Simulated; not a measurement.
**Na4TaN3: a trial structure relaxed**

Aim: relax a trial structure of Na4TaN3 and see where it ends.

Program: an electronic-structure code. Level of theory: DFT PBE, scalar-relativistic, plane waves, PAW. These are calculated values, not measurements.

### 1 The structure to begin with

Symmetry: Pm-3m, No. 221, cubic system. Conventional cell: a = 4.978 Å, b = 4.978 Å, c = 4.978 Å, α = 90.00°, β = 90.00°, γ = 90.00°. Around Na (site symmetry m-3m) lie 6 N at 2.49 Å. Na (site symmetry 4/mmm) has 2 Ta at 2.49 Å and 4 N at 2.49 Å as nearest neighbours. Ta (site symmetry m-3m) has 6 Na at 2.49 Å as nearest neighbours. N (site symmetry 4/mmm) is surrounded by 6 Na at 2.49 Å.

Coordinates:

```cif
data_structure
_symmetry_space_group_name_H-M 'P 1'
_symmetry_Int_Tables_number 1
_cell_length_a 4.9784
_cell_length_b 4.9784
_cell_length_c 4.9784
_cell_angle_alpha 90.000
_cell_angle_beta 90.000
_cell_angle_gamma 90.000
_cell_volume 123.39
loop_
_atom_site_label
_atom_site_type_symbol
_atom_site_fract_x
_atom_site_fract_y
_atom_site_fract_z
_atom_site_occupancy
Na1 Na 0.00000 0.00000 0.00000 1
Na2 Na 0.50000 0.50000 0.00000 1
Na3 Na 0.50000 0.00000 0.50000 1
Na4 Na 0.00000 0.50000 0.50000 1
Ta1 Ta 0.50000 0.50000 0.50000 1
N1 N 0.00000 0.00000 0.50000 1
N2 N 0.00000 0.50000 0.00000 1
N3 N 0.50000 0.00000 0.00000 1
```

Recipe of the guess: species swapped into a database cell of Ba3SrO4 (Pm-3m, No. 221), with N on the Ba sites, Ta on the Sr sites and Na on the O sites. Its size is a rough estimate.

### 2 The guess as it stands, on a coarse mesh

input.yaml

```yaml
crystal:
  lattice:
    - [4.97838281, 0.0, 0.0]
    - [0.0, 4.97838281, 0.0]
    - [0.0, 0.0, 4.97838281]
  atoms:
    - { symbol: Na, position: [0.0, 0.0, 0.0] }
    - { symbol: Na, position: [0.5, 0.5, 0.0] }
    - { symbol: Na, position: [0.5, 0.0, 0.5] }
    - { symbol: Na, position: [0.0, 0.5, 0.5] }
    - { symbol: Ta, position: [0.5, 0.5, 0.5] }
    - { symbol: "N", position: [0.0, 0.0, 0.5] }
    - { symbol: "N", position: [0.0, 0.5, 0.0] }
    - { symbol: "N", position: [0.5, 0.0, 0.0] }
basis:
  ecutwfc: 420
kpoints:
  mp_grid: { grid: [4, 4, 4] }
hamiltonian:
  xc: pbe
scf:
  occupations: { method: gaussian, width: 0.1 }
  lower_state_search: "off"
output:
  forces: true
  stress: true
  eigenvalues: true
```

Run with:

```sh
dft run input.yaml --threads 1 --pin off --max-ram 2048MiB --backend cpu --events-out ev --progress --plain --runs-dir out
```

The program printed, shortened:

```text
Warning: RAYON_NUM_THREADS=1 ignored (pool sized by the plan → 1); use --threads N
[...]
Pseudopotentials: kind: paw
Pseudopotential: Na, paw, valence charge 9, recommended cutoff 420 eV (normal), Na.paw
Pseudopotential: Ta, paw, valence charge 13, recommended cutoff 420 eV (normal), Ta.paw
Pseudopotential: N, paw, valence charge 5, recommended cutoff 420 eV (normal), N.paw
Functional definition: PBE
[...]
Crystal: 8 atoms, lattice volume = 123.386 Å³
Basis set: ecut = 420 eV, 2469 PW (Γ), exchange–correlation on 72×72×72 points (8 copies of the dense FFT grid, shifted against one another)
Bands: 40, of which v1, the nominal top of the filled ones, is band 32 counted from 1 (31 counted from 0)
Symmetry: 48 space group operations
[...]
Entropy (-TS):   -0.095012 eV (-11.877 meV/atom)
Fermi energy:    5.792255 eV
[...]
--- Forces (eV/Å), atoms counted from 1 ---
  atom   1  Na    -0.00000000    -0.00000000    -0.00000000
  atom   2  Na     0.00000000     0.00000000     0.00000000
  atom   3  Na     0.00000000    -0.00000000     0.00000000
  atom   4  Na     0.00000000    -0.00000000     0.00000000
  atom   5  Ta     0.00000000    -0.00000000     0.00000000
  atom   6  N      0.00000000     0.00000000    -0.00000000
  atom   7  N      0.00000000    -0.00000000     0.00000000
  atom   8  N      0.00000000    -0.00000000    -0.00000000
[...]
--- Stress (GPa, compression-positive) ---
        5.433796       0.000000       0.000000
        0.000000       5.433796      -0.000000
        0.000000       0.000000       5.433796
  P = ⅓ Tr σ = 5.4338 GPa (54.338 kbar)
--- Band table (eV; the first three rows and the last of 10) ---
[...]
```

Wall time 7.6 s (1 thread of Arm Neoverse N1, shared host); peak memory 0.36 GiB.

From the probe: pressure 5.4 GPa, largest force 0.00 eV/Å, gap on this mesh none (metal). A guess like this is first relaxed loosely on the coarse mesh.

### 3 Spin check on a coarse mesh

Edit input.yaml of step 2 so:

```diff
@@ -10,3 +10,3 @@
     - { symbol: Na, position: [0.0, 0.5, 0.5] }
-    - { symbol: Ta, position: [0.5, 0.5, 0.5] }
+    - { symbol: Ta, position: [0.5, 0.5, 0.5], spin: 1.0 }
     - { symbol: "N", position: [0.0, 0.0, 0.5] }
@@ -27 +27,4 @@
   eigenvalues: true
+  populations: true
+magnetization:
+  spin_polarized: true
```

Run with:

```sh
dft run input.yaml --threads 1 --pin off --max-ram 2048MiB --backend cpu --events-out ev --progress --plain --runs-dir out
```

The program printed:

```text
[... 55 lines left out ...]
SCF 1 converged in 20 iterations: F = -17013.623846 eV  dr2 = 3.47e-8
SCF converged after 20 iterations
Magnetization: -0.0317 μB (31.9841 up, 32.0159 down)
Absolute magnetization: 8.5703 μB (∫|ρ↑−ρ↓|, with the PAW one-centre terms)
Spin contamination: 3.6358 ħ² per cell (⟨S²⟩ above its minimum at these occupations)
Per-site moments (μB) at R_I (Å): [(-0.017841114567689508, 1.0267914545625), (0.0954609407193398, 1.0267914545625), (0.09546094071933925, 1.0267914545625), (0.0954609407193396, 1.0267914545625), (2.0389859938403583, 1.0267914545625), (-1.2850426378563702, 1.0267914545625), (-1.285042637856371, 1.0267914545625), (-1.2850426378563709, 1.0267914545625)]
Free energy (F): -17013.623846 eV
Harris-Foulkes:  -17013.623846 eV  (|F-HF|=2.06e-8)
Internal energy: -17013.615240 eV  (E = F + TS)
E sigma→0 (E₀):  -17013.619543 eV
Entropy (-TS):   -0.008605 eV (-1.076 meV/atom)
Fermi energy:    6.240021 eV
--- Per-component energies (eV) ---
  E_band       = -1015.478607
  E_kinetic    = 1228.189124
  E_local      = -6259.990806  (includes V_loc(G=0)·N_el)
  E_nonlocal   = 622.035208
  E_hartree    = 2172.908698
  E_xc         = -549.884926
  E_vxc        = -626.971196  (∫ρ·V_xc dr)
  E_paw        = -9828.083229  (= ΣΔE_a)
  E_vpaw       = -324.553614  (= ΣTr[D̂ρ^β])
  E_aug_tail   = 0.000125  (compensation charges beyond the density's cutoff)
  E_ewald      = -4398.789436
  E_smearing   = -0.008605  (= −TS)
  E_closure    = -0.000000  (closes the sum)
  Σ components = -17013.623846   (vs F -17013.623846, Δ=0.00e0)
--- Forces (eV/Å), atoms counted from 1 ---
  atom   1  Na    -0.00000000     0.00000000     0.00000000
  atom   2  Na    -0.00000000    -0.00000000     0.00000000
  atom   3  Na     0.00000000    -0.00000000     0.00000000
  atom   4  Na     0.00000000    -0.00000000    -0.00000000
  atom   5  Ta    -0.00000000    -0.00000000     0.00000000
  atom   6  N      0.00000000     0.00000000    -0.00000000
  atom   7  N      0.00000000     0.00000000     0.00000000
  atom   8  N      0.00000000    -0.00000000     0.00000000
  max |Σ_I F_I| component: 6.65e-29 eV/Å
--- Stress (GPa, compression-positive) ---
        8.396981       0.000000       0.000000
        0.000000       8.396981       0.000000
        0.000000       0.000000       8.396981
  P = ⅓ Tr σ = 8.3970 GPa (83.970 kbar)
--- Band table (eV; the first three rows and the last of 20) ---
  k-point 0 ↑: bands = ["-62.3381", "-45.3571", "-45.3538", "-45.3538", "-43.8546", "-29.2435", "-29.2435", "-29.2435", "-17.5574", "-17.5574", "-17.5574", "-17.1711", "-17.1711", "-17.1711", "-17.1643", "-17.1643", "-17.1643", "-15.7902", "-15.7902", "-15.7902", "-5.5760", "-4.7773", "-4.7773", "3.6539", "4.5822", "4.5822", "4.5822", "5.2044", "5.2044", "5.3166", "5.3166", "5.3166", "6.1097", "6.1097", "6.1097", "7.0036", "7.0036", "7.0036", "11.9927", "11.9927", "11.9927"]
  k-point 1 ↑: bands = ["-62.3380", "-45.3571", "-45.3548", "-45.3538", "-43.8546", "-29.2434", "-29.2434", "-29.2299", "-17.6003", "-17.5571", "-17.5571", "-17.1735", "-17.1710", "-17.1710", "-17.1661", "-17.1658", "-17.1658", "-15.7930", "-15.7902", "-15.7902", "-5.4458", "-4.8571", "-4.7484", "3.0994", "4.3630", "4.3630", "4.7858", "5.3356", "5.3695", "5.3695", "5.3854", "5.4650", "6.5176", "6.5541", "6.5541", "6.9161", "6.9161", "6.9255", "10.5886", "11.4441", "11.4441"]
  k-point 2 ↑: bands = ["-62.3380", "-45.3569", "-45.3560", "-45.3538", "-43.8546", "-29.2432", "-29.2432", "-29.2163", "-17.6432", "-17.5568", "-17.5568", "-17.1758", "-17.1709", "-17.1709", "-17.1679", "-17.1674", "-17.1674", "-15.7958", "-15.7903", "-15.7903", "-5.2317", "-5.0215", "-4.7191", "2.7886", "4.1993", "4.1993", "4.5068", "5.3548", "5.4694", "5.4694", "5.6701", "5.9062", "6.5712", "6.5712", "6.7856", "7.2189", "7.2189", "7.3385", "9.1459", "10.8955", "10.8955"]
  k-point 9 ↓: bands = ["-61.1660", "-45.2944", "-45.2944", "-45.2944", "-43.8675", "-27.5642", "-27.5642", "-27.5642", "-17.5382", "-17.4917", "-17.4917", "-17.1663", "-17.1663", "-17.1663", "-17.0989", "-17.0989", "-17.0989", "-15.8102", "-15.8102", "-15.8102", "-6.8810", "-6.8810", "-6.8810", "2.7746", "3.1073", "3.1073", "3.1073", "4.7869", "4.7869", "4.8353", "4.8353", "4.8353", "6.5803", "7.6908", "7.6908", "7.6908", "8.3986", "8.3986", "12.1865", "12.1865", "12.1865"]
--- Löwdin populations: 8 sites ---
  site symbol       q [e]    m [muB]
     0     Na      8.3280     0.0448
     1     Na      8.3941     0.0974
     2     Na      8.3941     0.0974
     3     Na      8.3941     0.0974
     4     Ta     12.9054     4.0504
     5      N      5.7825    -1.5018
     6      N      5.7825    -1.5018
     7      N      5.7825    -1.5018
  spilling = 0.003696 (of n_electrons = 64.000000)
```

It took 22 s on 1 thread of Arm Neoverse N1, shared host; peak memory 0.4 GiB.

By site:

| atom | moment in the atom's sphere (μB) | Löwdin electrons |
| --- | --- | --- |
| Na1 | -0.02 | 8.33 |
| Na2 | 0.10 | 8.39 |
| Na3 | 0.10 | 8.39 |
| Na4 | 0.10 | 8.39 |
| Ta5 | 2.04 | 12.91 |
| N6 | -1.29 | 5.78 |
| N7 | -1.29 | 5.78 |
| N8 | -1.29 | 5.78 |

The Löwdin counts miss 0.24 of the 64 electrons, which the atomic orbitals do not span, so they are no charges.

The same cell is solved with trial moments on Ta. The largest site moment that stays is 2.04 μB and the cell's total 0.03 μB. The workflow keeps spin only above 0.25 μB on a site, so spin is kept from here on.

(Part 1 of 3 ends here.)
